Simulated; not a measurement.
Program: an electronic-structure code.

Input file:

```yaml
crystal:
  lattice:
    - [-2.302, 3.987181, 5.207]
    - [4.604, 0.0, 5.207]
    - [4.604, 7.974362, 0.0]
  atoms:
    - { symbol: Si, position: [0.13445165, 0.66202037, 0.90912524] }
    - { symbol: Si, position: [0.33408406, 0.83803036, 0.05427056] }
    - { symbol: Si, position: [0.23949994, 0.24447317, 0.16591716] }
    - { symbol: O, position: [0.24043523, 0.4426909, 1.01738487] }
    - { symbol: O, position: [0.22698048, 0.05920061, 0.10607541] }
    - { symbol: O, position: [0.77755088, 0.31148019, 0.17792198] }
    - { symbol: O, position: [0.44859698, 0.18472513, 0.22488542] }
    - { symbol: O, position: [0.05119341, 0.2942876, 0.31649148] }
    - { symbol: O, position: [0.75251657, 0.1648907, 0.96334327] }
    - { symbol: Si, position: [0.19135852, 0.65518101, 0.39812458] }
    - { symbol: Si, position: [0.24819099, 0.8749189, 0.58530039] }
    - { symbol: Si, position: [0.2717332, 0.27083527, 0.66340018] }
    - { symbol: O, position: [0.31697806, 0.44818032, 0.5008855] }
    - { symbol: O, position: [0.23081946, 0.10168707, 0.60628761] }
    - { symbol: O, position: [0.78706685, 0.2966808, 0.666926] }
    - { symbol: O, position: [0.45999702, 0.18641847, 0.74649436] }
    - { symbol: O, position: [0.05402197, 0.35735408, 0.78883914] }
    - { symbol: O, position: [0.71658346, 0.14163521, 0.48109094] }
    - { symbol: Si, position: [0.69729782, 0.13920308, 0.15040293] }
    - { symbol: Si, position: [0.80212501, 0.3245285, 0.34322729] }
    - { symbol: Si, position: [0.72942084, 0.74131619, 0.40712712] }
    - { symbol: O, position: [0.79980488, 0.90440801, 0.23700207] }
    - { symbol: O, position: [0.68807527, 0.56163273, 0.3551784] }
    - { symbol: O, position: [0.24912104, 0.85197689, 0.41070804] }
    - { symbol: O, position: [0.94469643, 0.65593386, 0.46696682] }
    - { symbol: O, position: [0.52810044, 0.82522634, 0.53200474] }
    - { symbol: O, position: [0.28023508, 0.65064939, 0.2135148] }
    - { symbol: Si, position: [0.73139161, 0.07391648, 0.67302788] }
    - { symbol: Si, position: [0.81529032, 0.35430555, 0.80974156] }
    - { symbol: Si, position: [0.67855748, 0.78301162, 0.88557358] }
    - { symbol: O, position: [0.97698741, 0.91842543, 0.64722992] }
    - { symbol: O, position: [0.66387748, 0.57614899, 0.84216319] }
    - { symbol: O, position: [0.1840479, 0.85055299, 0.94653256] }
    - { symbol: O, position: [0.88200781, 0.6924195, 0.96649241] }
    - { symbol: O, position: [0.26866406, 0.65553828, 0.73177059] }
total_charge: -2
basis:
  ecutwfc: 500.0
kpoints:
  mp_grid: { grid: [2, 2, 2] }
hamiltonian:
  xc: r2scan
  dispersion: d3bj
  pseudopotentials: { kind: paw, paw: { folder: soft_1 } }
scf:
  occupations: { method: fermi_dirac, width: 0.05 }
  lower_state_search: "off"
  max_iter: 51
neb:
  images: 4
  f_tol: 0.05
  max_iterations: 8
  order_check: false
  climbing: immediate
  final_atoms:
    - { symbol: Si, position: [0.13445165, 0.66202037, 0.90912524] }
    - { symbol: Si, position: [0.33408406, 0.83803036, 0.05427056] }
    - { symbol: Si, position: [0.23949994, 0.24447317, 0.16591716] }
    - { symbol: O, position: [0.24043523, 0.4426909, 1.01738487] }
    - { symbol: O, position: [0.22698048, 0.05920061, 0.10607541] }
    - { symbol: O, position: [0.77755088, 0.31148019, 0.17792198] }
    - { symbol: O, position: [0.44859698, 0.18472513, 0.22488542] }
    - { symbol: O, position: [0.05119341, 0.2942876, 0.31649148] }
    - { symbol: O, position: [0.75251657, 0.1648907, 0.96334327] }
    - { symbol: Si, position: [0.19135852, 0.65518101, 0.39812458] }
    - { symbol: Si, position: [0.24819099, 0.8749189, 0.58530039] }
    - { symbol: Si, position: [0.2717332, 0.27083527, 0.66340018] }
    - { symbol: O, position: [0.31697806, 0.44818032, 0.5008855] }
    - { symbol: O, position: [0.23081946, 0.10168707, 0.60628761] }
    - { symbol: O, position: [0.78706685, 0.2966808, 0.666926] }
    - { symbol: O, position: [0.45999702, 0.18641847, 0.74649436] }
    - { symbol: O, position: [0.05402197, 0.35735408, 0.78883914] }
    - { symbol: O, position: [0.71658346, 0.14163521, 0.48109094] }
    - { symbol: Si, position: [0.69729782, 0.13920308, 0.15040293] }
    - { symbol: Si, position: [0.80212501, 0.3245285, 0.34322729] }
    - { symbol: Si, position: [0.72942084, 0.74131619, 0.40712712] }
    - { symbol: O, position: [0.79980488, 0.90440801, 0.23700207] }
    - { symbol: O, position: [0.68807527, 0.56163273, 0.3551784] }
    - { symbol: O, position: [0.24912104, 0.85197689, 0.41070804] }
    - { symbol: O, position: [0.94469643, 0.65593386, 0.46696682] }
    - { symbol: O, position: [0.52810044, 0.82522634, 0.53200474] }
    - { symbol: O, position: [0.28023508, 0.65064939, 0.2135148] }
    - { symbol: Si, position: [0.73139161, 0.07391648, 0.67302788] }
    - { symbol: Si, position: [0.81529032, 0.35430555, 0.80974156] }
    - { symbol: Si, position: [0.67855748, 0.78301162, 0.88557358] }
    - { symbol: O, position: [0.97698741, 0.91842543, 0.64722992] }
    - { symbol: O, position: [0.66387748, 0.57614899, 0.84216319] }
    - { symbol: O, position: [0.1840479, 0.85055299, 0.94653256] }
    - { symbol: O, position: [0.88200781, 0.6924195, 0.96649241] }
    - { symbol: O, position: [0.26866406, 0.65553828, 0.73177059] }
```

Run as:

```bash
$ dft run input.yaml --threads 4 --pin off --max-ram 10240MiB --backend cpu --events-out ev --progress --plain --runs-dir out
```

Q: What does the program answer?

A: The input was rejected before any iteration.

```
Error: invalid value for `neb.final_atoms`: is identical to crystal.atoms — the two endpoints must differ for a path to exist
```

The r2SCAN-D3(BJ) path search behind this (35 atoms in its input) lasted 0.03 s of wall time on 4 threads of Intel Xeon Platinum 8488C (Sapphire Rapids). The host was shared, and the program was a development build.
